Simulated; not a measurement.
**TaN: interstitial B**

What does interstitial B do to the electrons of TaN (Fm-3m host)? The defect is relaxed in a supercell and its densities are compared with the perfect crystal's.

Computed with an electronic-structure code (DFT PBE, scalar-relativistic, plane waves, PAW, unless a step's input says otherwise).

### 1 The starting structure

The structure is cubic, space group Fm-3m (No. 225). The conventional cell has a = 4.358 Å, b = 4.358 Å, c = 4.358 Å, α = 90.00°, β = 90.00°, γ = 90.00°. Around Ta (site symmetry m-3m) lie 6 N at 2.18 Å. N (site symmetry m-3m) is surrounded by 6 Ta at 2.18 Å.

Coordinates:

```cif
data_structure
_symmetry_space_group_name_H-M 'P 1'
_symmetry_Int_Tables_number 1
_cell_length_a 9.2447
_cell_length_b 9.2447
_cell_length_c 9.2447
_cell_angle_alpha 60.000
_cell_angle_beta 60.000
_cell_angle_gamma 60.000
_cell_volume 558.68
loop_
_atom_site_label
_atom_site_type_symbol
_atom_site_fract_x
_atom_site_fract_y
_atom_site_fract_z
_atom_site_occupancy
Ta1 Ta 0.16667 0.16667 0.16667 1
Ta2 Ta 0.16667 0.16667 0.50000 1
Ta3 Ta 0.16667 0.16667 0.83333 1
Ta4 Ta 0.16667 0.50000 0.16667 1
Ta5 Ta 0.16667 0.50000 0.50000 1
Ta6 Ta 0.16667 0.50000 0.83333 1
Ta7 Ta 0.16667 0.83333 0.16667 1
Ta8 Ta 0.16667 0.83333 0.50000 1
Ta9 Ta 0.16667 0.83333 0.83333 1
Ta10 Ta 0.50000 0.16667 0.16667 1
Ta11 Ta 0.50000 0.16667 0.50000 1
Ta12 Ta 0.50000 0.16667 0.83333 1
Ta13 Ta 0.50000 0.50000 0.16667 1
Ta14 Ta 0.50000 0.50000 0.50000 1
Ta15 Ta 0.50000 0.50000 0.83333 1
Ta16 Ta 0.50000 0.83333 0.16667 1
Ta17 Ta 0.50000 0.83333 0.50000 1
Ta18 Ta 0.50000 0.83333 0.83333 1
Ta19 Ta 0.83333 0.16667 0.16667 1
Ta20 Ta 0.83333 0.16667 0.50000 1
Ta21 Ta 0.83333 0.16667 0.83333 1
Ta22 Ta 0.83333 0.50000 0.16667 1
Ta23 Ta 0.83333 0.50000 0.50000 1
Ta24 Ta 0.83333 0.50000 0.83333 1
Ta25 Ta 0.83333 0.83333 0.16667 1
Ta26 Ta 0.83333 0.83333 0.50000 1
Ta27 Ta 0.83333 0.83333 0.83333 1
N1 N 0.00000 0.00000 0.00000 1
N2 N 0.00000 0.00000 0.33333 1
N3 N 0.00000 0.00000 0.66667 1
N4 N 0.00000 0.33333 0.00000 1
N5 N 0.00000 0.33333 0.33333 1
N6 N 0.00000 0.33333 0.66667 1
N7 N 0.00000 0.66667 0.00000 1
N8 N 0.00000 0.66667 0.33333 1
N9 N 0.00000 0.66667 0.66667 1
N10 N 0.33333 0.00000 0.00000 1
N11 N 0.33333 0.00000 0.33333 1
N12 N 0.33333 0.00000 0.66667 1
N13 N 0.33333 0.33333 0.00000 1
N14 N 0.33333 0.33333 0.33333 1
N15 N 0.33333 0.33333 0.66667 1
N16 N 0.33333 0.66667 0.00000 1
N17 N 0.33333 0.66667 0.33333 1
N18 N 0.33333 0.66667 0.66667 1
N19 N 0.66667 0.00000 0.00000 1
N20 N 0.66667 0.00000 0.33333 1
N21 N 0.66667 0.00000 0.66667 1
N22 N 0.66667 0.33333 0.00000 1
N23 N 0.66667 0.33333 0.33333 1
N24 N 0.66667 0.33333 0.66667 1
N25 N 0.66667 0.66667 0.00000 1
N26 N 0.66667 0.66667 0.33333 1
N27 N 0.66667 0.66667 0.66667 1
```

The runs take a perfect supercell of 54 atoms; the defect goes to fractional position (0.417, 0.083, 0.083).

### 2 The perfect supercell

The input, input.yaml:

```yaml
crystal:
  lattice:
    - [0.0, 6.537, 6.537]
    - [6.537, 0.0, 6.537]
    - [6.537, 6.537, 0.0]
  atoms:
    - { symbol: Ta, position: [0.166667, 0.166667, 0.166667] }
    - { symbol: Ta, position: [0.166667, 0.166667, 0.5] }
    - { symbol: Ta, position: [0.166667, 0.166667, 0.833333] }
    - { symbol: Ta, position: [0.166667, 0.5, 0.166667] }
    - { symbol: Ta, position: [0.166667, 0.5, 0.5] }
    - { symbol: Ta, position: [0.166667, 0.5, 0.833333] }
    - { symbol: Ta, position: [0.166667, 0.833333, 0.166667] }
    - { symbol: Ta, position: [0.166667, 0.833333, 0.5] }
    - { symbol: Ta, position: [0.166667, 0.833333, 0.833333] }
    - { symbol: Ta, position: [0.5, 0.166667, 0.166667] }
    - { symbol: Ta, position: [0.5, 0.166667, 0.5] }
    - { symbol: Ta, position: [0.5, 0.166667, 0.833333] }
    - { symbol: Ta, position: [0.5, 0.5, 0.166667] }
    - { symbol: Ta, position: [0.5, 0.5, 0.5] }
    - { symbol: Ta, position: [0.5, 0.5, 0.833333] }
    - { symbol: Ta, position: [0.5, 0.833333, 0.166667] }
    - { symbol: Ta, position: [0.5, 0.833333, 0.5] }
    - { symbol: Ta, position: [0.5, 0.833333, 0.833333] }
    - { symbol: Ta, position: [0.833333, 0.166667, 0.166667] }
    - { symbol: Ta, position: [0.833333, 0.166667, 0.5] }
    - { symbol: Ta, position: [0.833333, 0.166667, 0.833333] }
    - { symbol: Ta, position: [0.833333, 0.5, 0.166667] }
    - { symbol: Ta, position: [0.833333, 0.5, 0.5] }
    - { symbol: Ta, position: [0.833333, 0.5, 0.833333] }
    - { symbol: Ta, position: [0.833333, 0.833333, 0.166667] }
    - { symbol: Ta, position: [0.833333, 0.833333, 0.5] }
    - { symbol: Ta, position: [0.833333, 0.833333, 0.833333] }
    - { symbol: "N", position: [0.0, 0.0, 0.0] }
    - { symbol: "N", position: [0.0, 0.0, 0.333333] }
    - { symbol: "N", position: [0.0, 0.0, 0.666667] }
    - { symbol: "N", position: [0.0, 0.333333, 0.0] }
    - { symbol: "N", position: [0.0, 0.333333, 0.333333] }
    - { symbol: "N", position: [0.0, 0.333333, 0.666667] }
    - { symbol: "N", position: [0.0, 0.666667, 0.0] }
    - { symbol: "N", position: [0.0, 0.666667, 0.333333] }
    - { symbol: "N", position: [0.0, 0.666667, 0.666667] }
    - { symbol: "N", position: [0.333333, 0.0, 0.0] }
    - { symbol: "N", position: [0.333333, 0.0, 0.333333] }
    - { symbol: "N", position: [0.333333, 0.0, 0.666667] }
    - { symbol: "N", position: [0.333333, 0.333333, 0.0] }
    - { symbol: "N", position: [0.333333, 0.333333, 0.333333] }
    - { symbol: "N", position: [0.333333, 0.333333, 0.666667] }
    - { symbol: "N", position: [0.333333, 0.666667, 0.0] }
    - { symbol: "N", position: [0.333333, 0.666667, 0.333333] }
    - { symbol: "N", position: [0.333333, 0.666667, 0.666667] }
    - { symbol: "N", position: [0.666667, 0.0, 0.0] }
    - { symbol: "N", position: [0.666667, 0.0, 0.333333] }
    - { symbol: "N", position: [0.666667, 0.0, 0.666667] }
    - { symbol: "N", position: [0.666667, 0.333333, 0.0] }
    - { symbol: "N", position: [0.666667, 0.333333, 0.333333] }
    - { symbol: "N", position: [0.666667, 0.333333, 0.666667] }
    - { symbol: "N", position: [0.666667, 0.666667, 0.0] }
    - { symbol: "N", position: [0.666667, 0.666667, 0.333333] }
    - { symbol: "N", position: [0.666667, 0.666667, 0.666667] }
basis:
  ecutwfc: 420
  fft_grid_basis: typed
kpoints:
  mp_grid: { grid: [2, 2, 2] }
hamiltonian:
  xc: pbe
  pseudopotentials: { kind: paw }
scf:
  occupations: { method: gaussian, width: 0.05 }
output:
  forces: true
  stress: false
  eigenvalues: true
  bader: false
  write_density: true
  volumetric_format: npy
```

On the command line:

```bash
> dft run input.yaml --threads 8 --pin off --max-ram 16384MiB --backend cpu --events-out ev --progress --plain --runs-dir out
```

The program printed, shortened:

```text
Warning: the atoms were moved onto the symmetric positions of the space group found under crystal.symmetry.tolerance 1.0e-5 (fractional; no operation is sought that the atoms, as they stand in a round, miss by more than twice it, and no atom is moved by as much as it), and the run uses [...]
Warning: RAYON_NUM_THREADS=8 ignored (pool sized by the plan → 8); use --threads N
[...]
Pseudopotentials: kind: paw
Pseudopotential: Ta, paw, valence charge 13, recommended cutoff 420 eV (normal), Ta.paw
Pseudopotential: N, paw, valence charge 5, recommended cutoff 420 eV (normal), N.paw
Functional definition: PBE
[...]
Crystal: 54 atoms, lattice volume = 558.683 Å³
Basis set: ecut = 420 eV, 10969 PW (Γ), exchange–correlation on 128×128×128 points (8 copies of the dense FFT grid, shifted against one another)
[...]
SCF iter   6: F=-278581.066665 eV  HF=-278581.066665 eV  |F-HF|=3.11e-8  |Δ(HF+E_count)|=   8.92e-8  Δρ=3.36e-6  dr2=3.99e-8  ethr=2.06e-11  ⟨swp⟩=9.3  Hψ=3150  notcnv=0
[...]
SCF converged after 6 iterations
Free energy (F): -278581.066665 eV
[...]
E sigma→0 (E₀):  -278581.036854 eV
Entropy (-TS):   -0.059623 eV (-1.104 meV/atom)
Fermi energy:    22.418574 eV
[...]
--- Forces (eV/Å), atoms counted from 1 ---
  atom   1  Ta     0.00000000    -0.00000000    -0.00000000
  atom   2  Ta     0.00000000    -0.00000000    -0.00000000
  atom   3  Ta     0.00000000    -0.00000000     0.00000000
  atom   4  Ta     0.00000000     0.00000000     0.00000000
  atom   5  Ta     0.00000000     0.00000000     0.00000000
  atom   6  Ta     0.00000000     0.00000000     0.00000000
  atom   7  Ta     0.00000000     0.00000000    -0.00000000
  atom   8  Ta     0.00000000     0.00000000     0.00000000
[...]
--- Band table (eV) ---
[...]
```

Run time: 7.1 s. Hardware: 8 threads of Arm Neoverse N1, shared host; peak memory 2.5 GiB.

### 3 Relaxing the defect cell


input.yaml: that of step 2 with these lines changed.

```diff
@@ -6,3 +6,3 @@
   atoms:
-    - { symbol: Ta, position: [0.166667, 0.166667, 0.166667] }
+    - { symbol: Ta, position: [0.1616874113, 0.1722240164, 0.1622520815], spin: 0.5 }
     - { symbol: Ta, position: [0.166667, 0.166667, 0.5] }
@@ -15,5 +15,5 @@
     - { symbol: Ta, position: [0.166667, 0.833333, 0.833333] }
-    - { symbol: Ta, position: [0.5, 0.166667, 0.166667] }
+    - { symbol: Ta, position: [0.4935637796, 0.1688575765, 0.1706233594], spin: 0.5 }
     - { symbol: Ta, position: [0.5, 0.166667, 0.5] }
-    - { symbol: Ta, position: [0.5, 0.166667, 0.833333] }
+    - { symbol: Ta, position: [0.5033349147, 0.1639797069, 0.8416610088], spin: 0.5 }
     - { symbol: Ta, position: [0.5, 0.5, 0.166667] }
@@ -21,3 +21,3 @@
     - { symbol: Ta, position: [0.5, 0.5, 0.833333] }
-    - { symbol: Ta, position: [0.5, 0.833333, 0.166667] }
+    - { symbol: Ta, position: [0.5022342117, 0.8324402155, 0.1664822433], spin: 0.5 }
     - { symbol: Ta, position: [0.5, 0.833333, 0.5] }
@@ -42,6 +42,6 @@
     - { symbol: "N", position: [0.0, 0.666667, 0.666667] }
-    - { symbol: "N", position: [0.333333, 0.0, 0.0] }
-    - { symbol: "N", position: [0.333333, 0.0, 0.333333] }
+    - { symbol: "N", position: [0.3327254729, -0.0007448975, -0.0044906802], spin: 0.5 }
+    - { symbol: "N", position: [0.3415489326, -0.0038635697, 0.3366808683], spin: 0.5 }
     - { symbol: "N", position: [0.333333, 0.0, 0.666667] }
-    - { symbol: "N", position: [0.333333, 0.333333, 0.0] }
+    - { symbol: "N", position: [0.3282021649, 0.334795471, 0.005975492], spin: 0.5 }
     - { symbol: "N", position: [0.333333, 0.333333, 0.333333] }
@@ -51,3 +51,3 @@
     - { symbol: "N", position: [0.333333, 0.666667, 0.666667] }
-    - { symbol: "N", position: [0.666667, 0.0, 0.0] }
+    - { symbol: "N", position: [0.6707096984, -0.008238466, 0.0047439812], spin: 0.5 }
     - { symbol: "N", position: [0.666667, 0.0, 0.333333] }
@@ -60,2 +60,5 @@
     - { symbol: "N", position: [0.666667, 0.666667, 0.666667] }
+    - { symbol: B, position: [0.4198634419, 0.081160558, 0.0964749471], spin: 0.5 }
+magnetization:
+  spin_polarized: true
 basis:
@@ -73,5 +76,10 @@
   stress: false
-  eigenvalues: true
+  eigenvalues: false
   bader: false
-  write_density: true
+  write_density: false
   volumetric_format: npy
+  populations: true
+relax:
+  adjacent_minimum: "off"
+  max_steps: 30
+  f_tol: 0.05
```

On the command line:

```bash
> dft run input.yaml --threads 8 --pin off --max-ram 16384MiB --backend cpu --events-out ev --progress --plain --runs-dir out
```

The program printed:

```text
settings of this run that can trade accuracy for cost: output.eigenvalues: false. Do not mix this run's numbers with those of runs without the same settings; the input reference describes each key
Warning: RAYON_NUM_THREADS=8 ignored (pool sized by the plan → 8); use --threads N
Engine: dft, aarch64-unknown-linux-gnu
[... 3 set-up lines as earlier in the session ...]
Pseudopotential: B, paw, valence charge 3, recommended cutoff 420 eV (normal), B.paw
[... 1 set-up line as earlier in the session ...]
  parameter kappa = 0.804
  parameter beta = 0.06672455060314922
  exchange = pbe_x(kappa = kappa, mu = beta*pi^2/3)
  correlation = pbe_c(beta = beta)
Crystal: 55 atoms, lattice volume = 558.683 Å³
Basis set: ecut = 420 eV, 10969 PW (Γ), exchange–correlation on 128×128×128 points (8 copies of the dense FFT grid, shifted against one another)
Bands: 302, of which v1, the nominal top of the filled ones, is band 245 counted from 1 (244 counted from 0)
Symmetry: 1 space group operations
Space group: P1 (ITA 1), of the structure as read, at distance tolerance 8.2e-5 Å
Magnetic group: BNS 1.1 (UNI 1), of the structure as read, at distance tolerance 8.2e-5 Å
k-points: 8
Non-local potential: Ta, projectors of the file, l = 0: 3, l = 1: 2, l = 2: 2, l = 3: 1
Non-local potential: N, projectors of the file, l = 0: 2, l = 1: 2, l = 2: 1
Non-local potential: B, projectors of the file, l = 0: 2, l = 1: 2, l = 2: 1
PAW form: soft (Blöchl's): semilocal exchange-correlation on the pseudo side does not see the compensation charge
PAW one-centre angular grid: Ta, 590 points (default); XC on 64 Gauss nodes
PAW one-centre angular grid: N, 110 points (default); XC on 64 Gauss nodes
PAW one-centre angular grid: B, 110 points (default); XC on 64 Gauss nodes
Initial density: superposition of atomic densities (chi_scale 0.1, normalization cell, long waves kept (reshape's long-wave potential 0.01 eV rms))
Starting moments: Σ|m| = 4.5 μB on 9 of 55 sites
Initial wavefunctions: pseudopotential atomic-orbital guess
Functional: x = pbe(κ = 0.804, μ = 0.2195149727645171), c = pbe(β = 0.06672455060314922)
SCF iter   1: F=—  HF=-278700.292003 eV  |F-HF|=—  |Δ(HF+E_count)|=         —  Δρ=3.32e-2 (↑3.32e-2 ↓3.08e-2)  dr2=2.53e1  dr2_m=4.46e-1  M=1.341 μB ∫|m|=1.619 μB  β_m=0.30  ethr=3.10e-3  ⟨swp⟩=6.1  Hψ=18692  notcnv=0  defer=123
Mixer restart at iter 1: flushing history
preconditioner: auto → Kerker (q_TF=auto, 2.668 Å⁻¹)  [metal: Δε(μ)=0.005 eV  Ē_g=10.294 eV  σ=0.050 eV  W_gap=0.06  n_scr=168 (ndim 8)  ℏωp=26.0 eV  f_vac=0.000  D(μ)=31.55/eV (n_scr^D=330)]
spin=Collinear: Kerker preconditioning applied to the charge; magnetization (m = ρ↑ − ρ↓) channel mixes plain (no charge-response kernel on spin).
SCF iter   2: F=—  HF=-278707.642576 eV  |F-HF|=—  |Δ(HF+E_count)|=    7.35e0  Δρ=2.15e-2 (↑2.09e-2 ↓2.15e-2)  dr2=9.75e0  dr2_m=2.57e-1  M=1.316 μB ∫|m|=1.497 μB  β_m=0.52  ethr=3.10e-3  ⟨swp⟩=2.0  Hψ=7415  notcnv=0  defer=613
SCF iter   3: F=—  HF=-278724.262828 eV  |F-HF|=—  |Δ(HF+E_count)|=    1.66e1  Δρ=1.28e-2 (↑9.39e-3 ↓1.28e-2)  dr2=6.74e0  dr2_m=5.36e-2  M=0.866 μB ∫|m|=0.957 μB  β_m=0.76  ethr=1.99e-3  ⟨swp⟩=3.2  Hψ=7482  notcnv=0  defer=704
SCF iter   4: F=—  HF=-278726.396330 eV  |F-HF|=—  |Δ(HF+E_count)|=    2.13e0  Δρ=4.42e-3 (↑4.37e-3 ↓4.42e-3)  dr2=7.32e-1  dr2_m=4.42e-3  M=0.287 μB ∫|m|=0.357 μB  β_m=0.76  ethr=1.38e-3  ⟨swp⟩=3.1  Hψ=8082  notcnv=0  defer=677
SCF iter   5: F=—  HF=-278726.347188 eV  |F-HF|=—  |Δ(HF+E_count)|=   4.91e-2  Δρ=1.28e-3 (↑1.28e-3 ↓1.10e-3)  dr2=3.13e-2  dr2_m=8.14e-4  M=0.129 μB ∫|m|=0.181 μB  β_m=0.82  ethr=1.50e-4  ⟨swp⟩=2.0  Hψ=6755  notcnv=0  defer=680
SCF iter   6: F=—  HF=-278726.383762 eV  |F-HF|=—  |Δ(HF+E_count)|=         —  Δρ=8.75e-4 (↑8.75e-4 ↓5.55e-4)  dr2=2.29e-2  dr2_m=3.15e-4  M=0.048 μB ∫|m|=0.074 μB  β_m=0.82  ethr=6.39e-6  ⟨swp⟩=2.0  Hψ=7812  notcnv=0  defer=680
[... 131 lines left out ...]
    - { symbol: N, position: [0.00555669230921003, -0.014602300811058889, 0.3326699201586491] }
    - { symbol: N, position: [-0.01744822989050646, 0.012089642225523858, 0.6558832624095292] }
    - { symbol: N, position: [0.0053874629445609945, 0.32658508381337403, 0.010241161565289203] }
    - { symbol: N, position: [0.023768301244344925, 0.33022262039615163, 0.3230170869060063] }
    - { symbol: N, position: [-0.010768909142246735, 0.3240539905475217, 0.657639605346211] }
    - { symbol: N, position: [-0.0013254223106141105, 0.6531250452720561, 0.0003738996245297721] }
    - { symbol: N, position: [-0.009947904687747533, 0.6671399415600205, 0.35903441770649236] }
    - { symbol: N, position: [-0.0006528400602676676, 0.6949055179048063, 0.6503021168918592] }
    - { symbol: N, position: [0.32638772572689856, -0.002712815716709588, -0.01972988064581757] }
    - { symbol: N, position: [0.3738941719503566, -0.0010491842661853878, 0.31725804873896035] }
    - { symbol: N, position: [0.3278822291344814, -0.0037217167191900824, 0.6773355864988884] }
    - { symbol: N, position: [0.30385901890267375, 0.3626129484163899, 0.0040083725814396565] }
    - { symbol: N, position: [0.31489900251510977, 0.3384838442228459, 0.3565999748194183] }
    - { symbol: N, position: [0.3481947069102544, 0.3207487997921648, 0.6694366091578268] }
    - { symbol: N, position: [0.336375734693858, 0.6833178148662542, -0.03432905268594927] }
    - { symbol: N, position: [0.32127973124839265, 0.6497622350718855, 0.3596751694169398] }
    - { symbol: N, position: [0.32102321826088964, 0.6731846871650133, 0.6779186239019708] }
    - { symbol: N, position: [0.6650746201564989, -0.03302971644026065, 0.027806201048125256] }
    - { symbol: N, position: [0.663528201241766, 0.004115508516262134, 0.31573182212019696] }
    - { symbol: N, position: [0.6653834969369354, 0.02273270586639492, 0.6707724135212159] }
    - { symbol: N, position: [0.6853674896215235, 0.34753968670282853, -0.01063208458660736] }
    - { symbol: N, position: [0.6367239987929729, 0.3517621762547691, 0.33434196282187845] }
    - { symbol: N, position: [0.6804545199384926, 0.3151469403644445, 0.666589772423806] }
    - { symbol: N, position: [0.6823828077124992, 0.6453545467652988, -0.005167275239151725] }
    - { symbol: N, position: [0.6553271988611538, 0.6833456272202745, 0.31927619643991545] }
    - { symbol: N, position: [0.6799303414875297, 0.6459789088498864, 0.668975668283898] }
    - { symbol: B, position: [0.4756428315589778, 0.03413441575464615, 0.12735673515715573] }
--- Löwdin populations: 55 sites ---
  site symbol       q [e]    m [muB]
     0     Ta     12.1793    -0.0000
     1     Ta     12.2134    -0.0000
     2     Ta     12.1847     0.0000
     3     Ta     12.2345    -0.0000
     4     Ta     12.2152     0.0000
     5     Ta     12.1997    -0.0000
     6     Ta     12.2286     0.0000
     7     Ta     12.2483     0.0000
     8     Ta     12.2385     0.0000
     9     Ta     12.3168     0.0000
    10     Ta     12.2120    -0.0000
    11     Ta     12.1759    -0.0000
    12     Ta     12.2682     0.0000
    13     Ta     12.2223    -0.0000
    14     Ta     12.2138     0.0000
    15     Ta     12.2804    -0.0000
    16     Ta     12.2235     0.0000
    17     Ta     12.2376    -0.0000
    18     Ta     12.2033    -0.0000
    19     Ta     12.2440    -0.0000
    20     Ta     12.2568    -0.0000
    21     Ta     12.2112     0.0000
    22     Ta     12.2095    -0.0000
    23     Ta     12.2422     0.0000
    24     Ta     12.2250    -0.0000
    25     Ta     12.2369    -0.0000
    26     Ta     12.1902     0.0000
    27      N      5.7018    -0.0000
    28      N      5.7059    -0.0000
    29      N      5.6825    -0.0000
    30      N      5.6972     0.0000
    31      N      5.6998     0.0000
    32      N      5.7060     0.0000
    33      N      5.7063    -0.0000
    34      N      5.7051     0.0000
    35      N      5.6902    -0.0000
    36      N      5.7128     0.0000
    37      N      5.5109     0.0000
    38      N      5.7008    -0.0000
    39      N      5.6946    -0.0000
    40      N      5.7008    -0.0000
    41      N      5.6982    -0.0000
    42      N      5.6997    -0.0000
    43      N      5.6862     0.0000
    44      N      5.7131    -0.0000
    45      N      5.5287    -0.0000
    46      N      5.7063     0.0000
    47      N      5.6989     0.0000
    48      N      5.6924    -0.0000
    49      N      5.7068     0.0000
    50      N      5.6870    -0.0000
    51      N      5.6942     0.0000
    52      N      5.7034    -0.0000
    53      N      5.6998    -0.0000
    54      B      3.3117     0.0000
  spilling = 0.004187 (of n_electrons = 489.000000)
settings of this run that can trade accuracy for cost: output.eigenvalues: false. Do not mix this run's numbers with those of runs without the same settings; the input reference describes each key
```

It took 33 min on 8 threads of Arm Neoverse N1, shared host; peak memory 6.8 GiB.

| step | energy from step 1 (eV) | largest force component (eV/Å) |
| --- | --- | --- |
| 1 | 0.000 | 6.592 |
| 2 | -2.699 | 2.888 |
| 3 | -4.679 | 1.603 |
| 4 | -3.889 | 4.212 |
| 5 | -5.865 | 1.799 |
| 6 | -6.513 | 0.806 |
| 7 | -6.887 | 0.877 |
| 8 | -7.815 | 1.140 |
| 9 | -6.944 | 7.649 |
| 10 | -8.048 | 0.383 |
| 11 | -8.137 | 0.532 |
| 12 | -8.212 | 0.486 |
| 13 | -8.287 | 0.174 |
| 14 | -8.170 | 0.808 |
| 15 | -8.313 | 0.120 |
| 16 | -8.302 | 0.314 |
| 17 | -8.336 | 0.082 |
| 18 | -8.344 | 0.130 |
| 19 | -8.357 | 0.188 |
| 20 | -8.372 | 0.156 |
| 21 | -8.377 | 0.309 |
| 22 | -8.403 | 0.136 |
| 23 | -8.388 | 0.620 |
| 24 | -8.413 | 0.098 |
| 25 | -8.383 | 0.279 |
| 26 | -8.418 | 0.063 |
| 27 | -8.419 | 0.039 |

[end of part 1 of 3]
